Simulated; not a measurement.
# WS2: a line through a two-coordinate scan, part 2 of 2

How does the energy of WS2 (P-3m1, No. 164; 6 atoms in the cell) vary with amplitude of mode 9 (294 cm⁻¹), at amplitude of mode 11 (350 cm⁻¹) = −0.065 Å?

DFT PBE+D3(BJ), scalar-relativistic, plane waves, PAW. The steps go on from the part before.

### Step 5. The run at (−0.063 Å, −0.065 Å)

File input.yaml:

```yaml
crystal:
  lattice:
    - [3.1540686901, 0.0, 0.0]
    - [-1.5770343451, 2.7315036109, 0.0]
    - [0.0, 0.0, 12.1427509846]
  atoms:
    - { symbol: W, position: [0.3334377588, 0.6666666667, 0.7499331087] }
    - { symbol: W, position: [0.6737728233, 0.3333333333, 0.2500668913] }
    - { symbol: S, position: [0.2928593706, 0.6666666667, 0.1203774713] }
    - { symbol: S, position: [0.646533771, 0.3333333333, 0.6202447091] }
    - { symbol: S, position: [0.3328238957, 0.6666666667, 0.3797552909] }
    - { symbol: S, position: [0.6864356948, 0.3333333333, 0.8796225287] }
basis:
  ecutwfc: 420
kpoints:
  mp_grid: { grid: [12, 12, 4] }
hamiltonian:
  xc: pbe
  dispersion: d3bj
scf:
  occupations: { method: gaussian, width: 0.05 }
output:
  forces: true
  stress: true
  eigenvalues: true
```

Started as:

```
dft run input.yaml --threads 2 --pin off --max-ram 4096MiB --backend cpu --events-out ev --progress --plain --runs-dir out
```

The program printed:

```text
Warning: RAYON_NUM_THREADS=2 ignored (pool sized by the plan → 2); use --threads N
Engine: dft, x86_64-unknown-linux-gnu
Pseudopotentials: kind: paw
Pseudopotential: W, paw, valence charge 14, recommended cutoff 420 eV (normal), W.paw
Pseudopotential: S, paw, valence charge 6, recommended cutoff 420 eV (normal), S.paw
Functional definition: PBE
  parameter kappa = 0.804
  parameter beta = 0.06672455060314922
  exchange = pbe_x(kappa = kappa, mu = beta*pi^2/3)
  correlation = pbe_c(beta = beta)
Crystal: 6 atoms, lattice volume = 104.614 Å³
Basis set: ecut = 420 eV, 2033 PW (Γ), exchange–correlation on 48×48×180 points (8 copies of the dense FFT grid, shifted against one another)
Bands: 32, of which v1, the nominal top of the filled ones, is band 26 counted from 1 (25 counted from 0)
Symmetry: 1 space group operations
Space group: P1 (ITA 1), of the structure as read, at distance tolerance 4.7e-5 Å
k-points: 292 of 576 (time reversal used)
Non-local potential: W, projectors of the file, l = 0: 3, l = 1: 2, l = 2: 2, l = 3: 1
Non-local potential: S, projectors of the file, l = 0: 2, l = 1: 2, l = 2: 2
PAW form: soft (Blöchl's): semilocal exchange-correlation on the pseudo side does not see the compensation charge
PAW one-centre angular grid: W, 590 points (default); XC on 64 Gauss nodes
PAW one-centre angular grid: S, 110 points (default); XC on 64 Gauss nodes
Initial density: superposition of atomic densities (neutral atoms: chi_scale 0, normalization atom), corrected by the library's trained network
Initial wavefunctions: pseudopotential atomic-orbital guess
Functional: x = pbe(κ = 0.804, μ = 0.2195149727645171), c = pbe(β = 0.06672455060314922)
SCF iter   1: F=—  HF=-24385.148426 eV  |F-HF|=—  |Δ(HF+E_count)|=         —  Δρ=5.15e-3  dr2=1.08e-2  ethr=1.77e-3  ⟨swp⟩=6.3  Hψ=43850  notcnv=0
preconditioner: auto → Resta (q_TF=auto, 2.428 Å⁻¹)  ε∞=7.7  [insulator: Δε(μ)=0.848 eV  Ē_g=8.430 eV  σ=0.050 eV  W_gap=1.00  n_scr=26 (ndim 8)  ℏωp=21.8 eV  f_vac=0.011  D(μ)=0.00/eV (n_scr^D=0)  ε∞_Penn≈7.7]
SCF iter   2: F=—  HF=-24385.153650 eV  |F-HF|=—  |Δ(HF+E_count)|=   5.22e-3  Δρ=2.87e-3  dr2=2.55e-3  ethr=2.08e-5  ⟨swp⟩=2.0  Hψ=15031  notcnv=0  defer=15
SCF iter   3: F=—  HF=-24385.157987 eV  |F-HF|=—  |Δ(HF+E_count)|=   4.34e-3  Δρ=7.26e-4  dr2=4.01e-4  ethr=4.90e-6  ⟨swp⟩=2.0  Hψ=13067  notcnv=0  defer=8
automatic band count: iteration 3 solves 31 bands in place of 32: the levels show a gap, and the empty bands left out lie too high to hold charge; the band table lists the bands solved (type scf.n_extra_bands for more)
SCF iter   4: F=—  HF=-24385.158182 eV  |F-HF|=—  |Δ(HF+E_count)|=   1.95e-4  Δρ=1.02e-4  dr2=2.08e-5  ethr=7.72e-7  ⟨swp⟩=2.0  Hψ=12977  notcnv=0  defer=8
SCF iter   5: F=—  HF=-24385.158238 eV  |F-HF|=—  |Δ(HF+E_count)|=   5.61e-5  Δρ=3.53e-5  dr2=1.63e-6  ethr=4.01e-8  ⟨swp⟩=2.0  Hψ=12791  notcnv=0  defer=8
SCF iter   6: F=—  HF=-24385.158239 eV  |F-HF|=—  |Δ(HF+E_count)|=   6.94e-7  Δρ=1.09e-5  dr2=2.73e-7  ethr=3.13e-9  ⟨swp⟩=2.0  Hψ=14006  notcnv=0  defer=8
SCF iter   7: F=—  HF=-24385.158239 eV  |F-HF|=—  |Δ(HF+E_count)|=   6.83e-8  Δρ=6.19e-6  dr2=1.41e-7  ethr=1.92e-10  ⟨swp⟩=7.8  Hψ=39655  notcnv=0
SCF iter   8: F=-24385.158239 eV  HF=-24385.158239 eV  |F-HF|=6.48e-10  |Δ(HF+E_count)|=   2.31e-9  Δρ=1.21e-6  dr2=2.23e-9  ethr=1.92e-10  ⟨swp⟩=4.5  Hψ=30809  notcnv=0
SCF 1 converged in 8 iterations: F = -24385.158239 eV  dr2 = 2.23e-9
SCF converged after 8 iterations
Free energy (F): -24385.158239 eV
Harris-Foulkes:  -24385.158239 eV  (|F-HF|=6.48e-10)
Internal energy: -24385.158239 eV  (E = F + TS)
E sigma→0 (E₀):  -24385.158239 eV
Fermi energy:    12.494716 eV
--- Per-component energies (eV) ---
  E_band       = -357.460058
  E_kinetic    = 1335.023437
  E_local      = -3363.215544  (includes V_loc(G=0)·N_el)
  E_nonlocal   = 114.932244
  E_hartree    = 1328.780190
  E_xc         = -925.317041
  E_vxc        = -831.450345  (∫ρ·V_xc dr)
  E_paw        = -19526.382762  (= ΣΔE_a)
  E_vpaw       = -270.311589  (= ΣTr[D̂ρ^β])
  E_aug_tail   = -0.000117  (compensation charges beyond the density's cutoff)
  E_ewald      = -3346.367536
  E_disp       = -2.611110  (pairwise vdW)
  E_smearing   = -0.000000  (= −TS)
  E_closure    = 0.000000  (closes the sum)
  Σ components = -24385.158239   (vs F -24385.158239, Δ=0.00e0)
--- Forces (eV/Å), atoms counted from 1 ---
  atom   1  W     -0.02598640     0.06395075     0.00426487
  atom   2  W     -1.84741023    -0.10404823     0.26564082
  atom   3  S      1.57005920     0.14444084    -0.28169122
  atom   4  S      0.64936205    -0.03356459    -0.05086199
  atom   5  S      0.28830127    -0.03747349     0.01444203
  atom   6  S     -0.63432606    -0.03330526     0.04821336
  max |Σ_I F_I| component: 7.86e-6 eV/Å
--- Stress (GPa, compression-positive) ---
        0.323096       0.969679      -5.852386
        0.969679       0.348763      -0.415410
       -5.852386      -0.415410       0.954457
  P = ⅓ Tr σ = 0.5421 GPa (5.421 kbar)
--- Band table (eV; the first three rows and the last of 292) ---
  k-point 0: bands = ["-62.5220", "-62.5158", "-26.8260", "-26.8250", "-26.6460", "-26.6426", "-26.6415", "-26.6276", "-3.6428", "-3.3591", "-2.1339", "-1.6057", "4.3019", "5.5034", "8.0166", "8.4851", "8.5548", "8.5801", "8.6773", "9.4128", "9.7915", "9.8125", "10.2218", "10.6658", "10.7909", "12.0703", "13.7999", "14.1431", "14.2246", "14.2457", "14.4739"]
  k-point 1: bands = ["-62.5220", "-62.5158", "-26.8260", "-26.8250", "-26.6460", "-26.6426", "-26.6415", "-26.6276", "-3.6096", "-3.4123", "-2.0476", "-1.6776", "4.4418", "5.2667", "8.2887", "8.4907", "8.5547", "8.5989", "8.6979", "9.4113", "9.7796", "9.8107", "9.9619", "10.2485", "11.3419", "11.9975", "13.7990", "14.1496", "14.2262", "14.2517", "14.4922"]
  k-point 2: bands = ["-62.5220", "-62.5158", "-26.8260", "-26.8250", "-26.6460", "-26.6426", "-26.6415", "-26.6276", "-3.5211", "-3.5194", "-1.8577", "-1.8542", "4.8118", "4.8136", "8.4580", "8.5209", "8.5546", "8.6403", "9.1232", "9.1457", "9.4461", "9.8041", "9.8123", "10.2387", "11.7526", "11.7747", "13.7980", "14.1558", "14.2276", "14.2597", "14.5141"]
  k-point 291: bands = ["-62.5029", "-62.4968", "-27.0077", "-26.9893", "-26.7600", "-26.7565", "-26.7297", "-26.7281", "-1.3885", "-1.2999", "-1.0663", "-0.9621", "4.7734", "4.8600", "5.8952", "5.9744", "6.8693", "6.9427", "7.8163", "7.9597", "9.0331", "9.3315", "10.0655", "10.1624", "10.4201", "10.6457", "14.3485", "14.3982", "14.7457", "14.7980", "15.1507"]
```

Wall time 13 s (2 threads of AMD EPYC 9R45 (Zen 5), shared host); peak memory 0.95 GiB.

That is 162 meV from the zero.

### Step 6. Grid point (−0.042 Å, −0.065 Å)

File input.yaml:

```yaml
crystal:
  lattice:
    - [3.1540686901, 0.0, 0.0]
    - [-1.5770343451, 2.7315036109, 0.0]
    - [0.0, 0.0, 12.1427509846]
  atoms:
    - { symbol: W, position: [0.3334354667, 0.6666666667, 0.7499331087] }
    - { symbol: W, position: [0.6737751154, 0.3333333333, 0.2500668913] }
    - { symbol: S, position: [0.2995023942, 0.6666666667, 0.1203774713] }
    - { symbol: S, position: [0.6531918378, 0.3333333333, 0.6202447091] }
    - { symbol: S, position: [0.3261658289, 0.6666666667, 0.3797552909] }
    - { symbol: S, position: [0.6797926711, 0.3333333333, 0.8796225287] }
basis:
  ecutwfc: 420
kpoints:
  mp_grid: { grid: [12, 12, 4] }
hamiltonian:
  xc: pbe
  dispersion: d3bj
scf:
  occupations: { method: gaussian, width: 0.05 }
output:
  forces: true
  stress: true
  eigenvalues: true
```

Started as:

```
dft run input.yaml --threads 2 --pin off --max-ram 4096MiB --backend cpu --events-out ev --progress --plain --runs-dir out
```

The program printed:

```text
Warning: RAYON_NUM_THREADS=2 ignored (pool sized by the plan → 2); use --threads N
[... 9 set-up lines as earlier in the session ...]
Crystal: 6 atoms, lattice volume = 104.614 Å³
Basis set: ecut = 420 eV, 2033 PW (Γ), exchange–correlation on 48×48×180 points (8 copies of the dense FFT grid, shifted against one another)
Bands: 32, of which v1, the nominal top of the filled ones, is band 26 counted from 1 (25 counted from 0)
[... 2 set-up lines as earlier in the session ...]
k-points: 292 of 576 (time reversal used)
[... 8 set-up lines as earlier in the session ...]
SCF iter   1: F=—  HF=-24385.193158 eV  |F-HF|=—  |Δ(HF+E_count)|=         —  Δρ=5.16e-3  dr2=1.06e-2  ethr=1.77e-3  ⟨swp⟩=6.3  Hψ=43813  notcnv=0
preconditioner: auto → Resta (q_TF=auto, 2.428 Å⁻¹)  ε∞=7.7  [insulator: Δε(μ)=0.851 eV  Ē_g=8.433 eV  σ=0.050 eV  W_gap=1.00  n_scr=26 (ndim 8)  ℏωp=21.8 eV  f_vac=0.011  D(μ)=0.00/eV (n_scr^D=0)  ε∞_Penn≈7.7]
SCF iter   2: F=—  HF=-24385.198447 eV  |F-HF|=—  |Δ(HF+E_count)|=   5.29e-3  Δρ=2.87e-3  dr2=2.54e-3  ethr=2.05e-5  ⟨swp⟩=2.0  Hψ=15056  notcnv=0  defer=24
SCF iter   3: F=—  HF=-24385.202787 eV  |F-HF|=—  |Δ(HF+E_count)|=   4.34e-3  Δρ=7.37e-4  dr2=3.90e-4  ethr=4.88e-6  ⟨swp⟩=2.0  Hψ=13067  notcnv=0  defer=13
automatic band count: iteration 3 solves 31 bands in place of 32: the levels show a gap, and the empty bands left out lie too high to hold charge; the band table lists the bands solved (type scf.n_extra_bands for more)
SCF iter   4: F=—  HF=-24385.202989 eV  |F-HF|=—  |Δ(HF+E_count)|=   2.02e-4  Δρ=1.01e-4  dr2=2.08e-5  ethr=7.50e-7  ⟨swp⟩=2.0  Hψ=12982  notcnv=0  defer=13
SCF iter   5: F=—  HF=-24385.203044 eV  |F-HF|=—  |Δ(HF+E_count)|=   5.52e-5  Δρ=3.48e-5  dr2=1.58e-6  ethr=4.01e-8  ⟨swp⟩=2.0  Hψ=12755  notcnv=0  defer=13
SCF iter   6: F=—  HF=-24385.203045 eV  |F-HF|=—  |Δ(HF+E_count)|=   6.89e-7  Δρ=1.06e-5  dr2=2.14e-7  ethr=3.04e-9  ⟨swp⟩=2.0  Hψ=13864  notcnv=0  defer=13
SCF iter   7: F=—  HF=-24385.203045 eV  |F-HF|=—  |Δ(HF+E_count)|=   7.47e-8  Δρ=5.43e-6  dr2=1.25e-7  ethr=1.92e-10  ⟨swp⟩=7.8  Hψ=39588  notcnv=0
SCF iter   8: F=-24385.203045 eV  HF=-24385.203045 eV  |F-HF|=8.48e-10  |Δ(HF+E_count)|=   3.79e-9  Δρ=1.28e-6  dr2=2.33e-9  ethr=1.92e-10  ⟨swp⟩=4.4  Hψ=30727  notcnv=0
SCF 1 converged in 8 iterations: F = -24385.203045 eV  dr2 = 2.33e-9
SCF converged after 8 iterations
Free energy (F): -24385.203045 eV
Harris-Foulkes:  -24385.203045 eV  (|F-HF|=8.48e-10)
Internal energy: -24385.203045 eV  (E = F + TS)
E sigma→0 (E₀):  -24385.203045 eV
Fermi energy:    12.490972 eV
--- Per-component energies (eV) ---
  E_band       = -357.452624
  E_kinetic    = 1334.908445
  E_local      = -3362.625507  (includes V_loc(G=0)·N_el)
  E_nonlocal   = 114.903792
  E_hartree    = 1328.539584
  E_xc         = -925.294952
  E_vxc        = -831.422503  (∫ρ·V_xc dr)
  E_paw        = -19526.368819  (= ΣΔE_a)
  E_vpaw       = -270.297332  (= ΣTr[D̂ρ^β])
  E_aug_tail   = -0.000118  (compensation charges beyond the density's cutoff)
  E_ewald      = -3346.654403
  E_disp       = -2.611068  (pairwise vdW)
  E_smearing   = -0.000000  (= −TS)
  E_closure    = 0.000000  (closes the sum)
  Σ components = -24385.203045   (vs F -24385.203045, Δ=0.00e0)
--- Forces (eV/Å), atoms counted from 1 ---
  atom   1  W     -0.02545014     0.02823770     0.00297229
  atom   2  W     -1.84971398    -0.06864184     0.17706941
  atom   3  S      1.35815791     0.09572262    -0.20972184
  atom   4  S      0.43533902    -0.01484900    -0.02241408
  atom   5  S      0.50251826    -0.02574998     0.03093229
  atom   6  S     -0.42085128    -0.01471953     0.02116663
  max |Σ_I F_I| component: 4.70e-6 eV/Å
--- Stress (GPa, compression-positive) ---
        0.232412       0.971384      -3.904992
        0.971384       0.263310      -0.277418
       -3.904992      -0.277418       0.669897
  P = ⅓ Tr σ = 0.3885 GPa (3.885 kbar)
--- Band table (eV; the first three rows and the last of 292) ---
  k-point 0: bands = ["-62.5228", "-62.5167", "-26.8256", "-26.8246", "-26.6460", "-26.6423", "-26.6418", "-26.6277", "-3.6422", "-3.3588", "-2.1334", "-1.6055", "4.3021", "5.5036", "8.0444", "8.4833", "8.5575", "8.5695", "8.6721", "9.4161", "9.7992", "9.8147", "10.2286", "10.6609", "10.7773", "12.0651", "13.8265", "14.1500", "14.2689", "14.2803", "14.4421"]
  k-point 1: bands = ["-62.5228", "-62.5167", "-26.8256", "-26.8246", "-26.6460", "-26.6423", "-26.6418", "-26.6277", "-3.6090", "-3.4119", "-2.0471", "-1.6773", "4.4420", "5.2670", "8.3339", "8.4913", "8.5575", "8.5842", "8.6793", "9.4149", "9.7940", "9.8124", "9.9475", "10.2488", "11.3353", "11.9921", "13.8253", "14.1587", "14.2703", "14.2867", "14.4616"]
  k-point 2: bands = ["-62.5228", "-62.5167", "-26.8256", "-26.8246", "-26.6460", "-26.6423", "-26.6418", "-26.6277", "-3.5205", "-3.5189", "-1.8574", "-1.8539", "4.8119", "4.8141", "8.4693", "8.5417", "8.5575", "8.6536", "9.1036", "9.1321", "9.4457", "9.8056", "9.8135", "10.2413", "11.7503", "11.7658", "13.8242", "14.1673", "14.2713", "14.2961", "14.4812"]
  k-point 291: bands = ["-62.5037", "-62.4976", "-27.0075", "-26.9893", "-26.7593", "-26.7561", "-26.7303", "-26.7283", "-1.3880", "-1.3026", "-1.0610", "-0.9611", "4.7718", "4.8581", "5.8982", "5.9765", "6.8712", "6.9445", "7.8180", "7.9623", "9.0777", "9.3063", "10.0615", "10.1577", "10.4093", "10.6346", "14.3524", "14.4027", "14.7588", "14.7958", "15.1542"]
```

It took 13 s on 2 threads of AMD EPYC 9R45 (Zen 5), shared host; peak memory 0.96 GiB.

Energy on the map's scale: 117 meV.

### Step 7. Grid point (−0.021 Å, −0.065 Å)

File input.yaml:

```yaml
crystal:
  lattice:
    - [3.1540686901, 0.0, 0.0]
    - [-1.5770343451, 2.7315036109, 0.0]
    - [0.0, 0.0, 12.1427509846]
  atoms:
    - { symbol: W, position: [0.3334331746, 0.6666666667, 0.7499331087] }
    - { symbol: W, position: [0.6737774075, 0.3333333333, 0.2500668913] }
    - { symbol: S, position: [0.3061454179, 0.6666666667, 0.1203774713] }
    - { symbol: S, position: [0.6598499046, 0.3333333333, 0.6202447091] }
    - { symbol: S, position: [0.3195077621, 0.6666666667, 0.3797552909] }
    - { symbol: S, position: [0.6731496475, 0.3333333333, 0.8796225287] }
basis:
  ecutwfc: 420
kpoints:
  mp_grid: { grid: [12, 12, 4] }
hamiltonian:
  xc: pbe
  dispersion: d3bj
scf:
  occupations: { method: gaussian, width: 0.05 }
output:
  forces: true
  stress: true
  eigenvalues: true
```

Started as:

```
dft run input.yaml --threads 2 --pin off --max-ram 4096MiB --backend cpu --events-out ev --progress --plain --runs-dir out
```

The program printed:

```text
Warning: RAYON_NUM_THREADS=2 ignored (pool sized by the plan → 2); use --threads N
[... 9 set-up lines as earlier in the session ...]
Crystal: 6 atoms, lattice volume = 104.614 Å³
Basis set: ecut = 420 eV, 2033 PW (Γ), exchange–correlation on 48×48×180 points (8 copies of the dense FFT grid, shifted against one another)
Bands: 32, of which v1, the nominal top of the filled ones, is band 26 counted from 1 (25 counted from 0)
[... 2 set-up lines as earlier in the session ...]
k-points: 292 of 576 (time reversal used)
[... 8 set-up lines as earlier in the session ...]
SCF iter   1: F=—  HF=-24385.220007 eV  |F-HF|=—  |Δ(HF+E_count)|=         —  Δρ=5.16e-3  dr2=1.05e-2  ethr=1.77e-3  ⟨swp⟩=6.3  Hψ=43810  notcnv=0
preconditioner: auto → Resta (q_TF=auto, 2.428 Å⁻¹)  ε∞=7.7  [insulator: Δε(μ)=0.853 eV  Ē_g=8.435 eV  σ=0.050 eV  W_gap=1.00  n_scr=26 (ndim 8)  ℏωp=21.8 eV  f_vac=0.011  D(μ)=0.00/eV (n_scr^D=0)  ε∞_Penn≈7.7]
SCF iter   2: F=—  HF=-24385.225327 eV  |F-HF|=—  |Δ(HF+E_count)|=   5.32e-3  Δρ=2.87e-3  dr2=2.53e-3  ethr=2.03e-5  ⟨swp⟩=2.0  Hψ=15054  notcnv=0  defer=24
SCF iter   3: F=—  HF=-24385.229669 eV  |F-HF|=—  |Δ(HF+E_count)|=   4.34e-3  Δρ=7.44e-4  dr2=3.84e-4  ethr=4.86e-6  ⟨swp⟩=2.0  Hψ=13063  notcnv=0  defer=11
automatic band count: iteration 3 solves 31 bands in place of 32: the levels show a gap, and the empty bands left out lie too high to hold charge; the band table lists the bands solved (type scf.n_extra_bands for more)
SCF iter   4: F=—  HF=-24385.229876 eV  |F-HF|=—  |Δ(HF+E_count)|=   2.07e-4  Δρ=1.01e-4  dr2=2.07e-5  ethr=7.39e-7  ⟨swp⟩=2.0  Hψ=13003  notcnv=0  defer=11
SCF iter   5: F=—  HF=-24385.229932 eV  |F-HF|=—  |Δ(HF+E_count)|=   5.61e-5  Δρ=3.44e-5  dr2=1.53e-6  ethr=3.98e-8  ⟨swp⟩=2.0  Hψ=12751  notcnv=0  defer=11
SCF iter   6: F=—  HF=-24385.229933 eV  |F-HF|=—  |Δ(HF+E_count)|=   6.81e-7  Δρ=1.03e-5  dr2=1.61e-7  ethr=2.95e-9  ⟨swp⟩=2.0  Hψ=13740  notcnv=0  defer=11
SCF iter   7: F=-24385.229933 eV  HF=-24385.229933 eV  |F-HF|=6.11e-8  |Δ(HF+E_count)|=   7.81e-8  Δρ=4.27e-6  dr2=7.41e-8  ethr=1.92e-10  ⟨swp⟩=7.8  Hψ=39430  notcnv=0
SCF 1 converged in 7 iterations: F = -24385.229933 eV  dr2 = 7.41e-8
SCF converged after 7 iterations
Free energy (F): -24385.229933 eV
Harris-Foulkes:  -24385.229933 eV  (|F-HF|=6.11e-8)
Internal energy: -24385.229933 eV  (E = F + TS)
E sigma→0 (E₀):  -24385.229933 eV
Fermi energy:    12.488711 eV
--- Per-component energies (eV) ---
  E_band       = -357.447931
  E_kinetic    = 1334.839559
  E_local      = -3362.273554  (includes V_loc(G=0)·N_el)
  E_nonlocal   = 114.886829
  E_hartree    = 1328.397208
  E_xc         = -925.281652
  E_vxc        = -831.405742  (∫ρ·V_xc dr)
  E_paw        = -19526.360572  (= ΣΔE_a)
  E_vpaw       = -270.288891  (= ΣTr[D̂ρ^β])
  E_aug_tail   = -0.000119  (compensation charges beyond the density's cutoff)
  E_ewald      = -3346.826589
  E_disp       = -2.611042  (pairwise vdW)
  E_smearing   = -0.000000  (= −TS)
  E_closure    = 0.000000  (closes the sum)
  Σ components = -24385.229933   (vs F -24385.229933, Δ=0.00e0)
--- Forces (eV/Å), atoms counted from 1 ---
  atom   1  W     -0.02487651     0.00679567     0.00163320
  atom   2  W     -1.85132020    -0.04736616     0.08858934
  atom   3  S      1.14562065     0.05432716    -0.14882186
  atom   4  S      0.22103896    -0.00360615    -0.00509641
  atom   5  S      0.71668684    -0.00658759     0.05848623
  atom   6  S     -0.20715456    -0.00356447     0.00522042
  max |Σ_I F_I| component: 1.09e-5 eV/Å
--- Stress (GPa, compression-positive) ---
        0.177752       0.972685      -1.955390
        0.972685       0.211992      -0.139155
       -1.955390      -0.139155       0.499031
  P = ⅓ Tr σ = 0.2963 GPa (2.963 kbar)
--- Band table (eV; the first three rows and the last of 292) ---
  k-point 0: bands = ["-62.5232", "-62.5173", "-26.8255", "-26.8243", "-26.6462", "-26.6420", "-26.6419", "-26.6280", "-3.6419", "-3.3586", "-2.1331", "-1.6053", "4.3022", "5.5038", "8.0627", "8.4801", "8.5586", "8.5628", "8.6704", "9.4181", "9.8034", "9.8168", "10.2328", "10.6582", "10.7689", "12.0619", "13.8433", "14.1531", "14.3051", "14.3086", "14.4123"]
  k-point 1: bands = ["-62.5232", "-62.5173", "-26.8255", "-26.8243", "-26.6462", "-26.6420", "-26.6419", "-26.6280", "-3.6087", "-3.4116", "-2.0469", "-1.6772", "4.4421", "5.2672", "8.3714", "8.4860", "8.5591", "8.5671", "8.6720", "9.4170", "9.8032", "9.8145", "9.9372", "10.2492", "11.3313", "11.9889", "13.8419", "14.1630", "14.3066", "14.3151", "14.4342"]
  k-point 2: bands = ["-62.5232", "-62.5173", "-26.8255", "-26.8243", "-26.6462", "-26.6420", "-26.6419", "-26.6280", "-3.5203", "-3.5186", "-1.8571", "-1.8538", "4.8120", "4.8145", "8.4758", "8.5548", "8.5594", "8.6627", "9.0907", "9.1231", "9.4456", "9.8067", "9.8144", "10.2429", "11.7496", "11.7598", "13.8406", "14.1731", "14.3058", "14.3291", "14.4515"]
  k-point 291: bands = ["-62.5041", "-62.4983", "-27.0073", "-26.9894", "-26.7590", "-26.7558", "-26.7307", "-26.7282", "-1.3877", "-1.3042", "-1.0578", "-0.9605", "4.7708", "4.8569", "5.9000", "5.9778", "6.8723", "6.9456", "7.8189", "7.9639", "9.1121", "9.2837", "10.0590", "10.1548", "10.4028", "10.6280", "14.3549", "14.4054", "14.7687", "14.7926", "15.1563"]
```

Run time: 12 s. Hardware: 2 threads of AMD EPYC 9R45 (Zen 5), shared host; peak memory 0.95 GiB.

That is 90 meV from the zero.

### Step 8. What came out

This closing draws on all 2 parts.

| amplitude of mode 9 (294 cm⁻¹), largest displacement (Å) | step | energy (meV) | slope (meV per Å) | pressure (GPa) | band gap on the k-mesh (eV) | largest force on an atom (eV/Å) |
| --- | --- | --- | --- | --- | --- | --- |
| −0.105 | 3 | 305 | −4260 | 1.03 | 0.841 | 2.06 |
| −0.084 | 4 | 225 | −3411 | 0.76 | 0.847 | 1.88 |
| −0.063 | 5 | 162 | −2560 | 0.54 | 0.851 | 1.87 |
| −0.042 | 6 | 117 | −1707 | 0.39 | 0.854 | 1.86 |
| −0.021 | 7 | 90 | −853 | 0.30 | 0.856 | 1.85 |
| 0.000 | – | 81 | 1 | 0.27 | 0.856 | 1.85 |
| 0.021 | – | 90 | 855 | 0.30 | 0.856 | 1.85 |
| 0.042 | – | 117 | 1709 | 0.39 | 0.854 | 1.86 |
| 0.063 | – | 162 | 2561 | 0.54 | 0.851 | 1.87 |
| 0.084 | – | 225 | 3412 | 0.76 | 0.846 | 1.89 |
| 0.105 | – | 305 | 4261 | 1.03 | 0.841 | 2.06 |

Energies count from the relaxed high-symmetry cell. Rows without a step come from runs not printed here or follow by symmetry. Slopes come from the forces (and the stress, where the cell changes), not from differences of energies.

**Reading.** The lowest point of the line is at 0.000 Å, 81 meV from the zero. Energies and slopes round the minimum, fitted together, put the minimum at 0.0000 Å, with a curvature of about 41000 meV per Å². The highest point computed, at 0.105 Å, lies 224 meV above the lowest. This is one cut through a surface in two coordinates; the map's lowest point lies off it. These runs have no spin-orbit coupling; with W it would split and shift bands.

These are semilocal Kohn-Sham gaps, which aren't the measured quantity. Such gaps usually fall short of the measured ones.
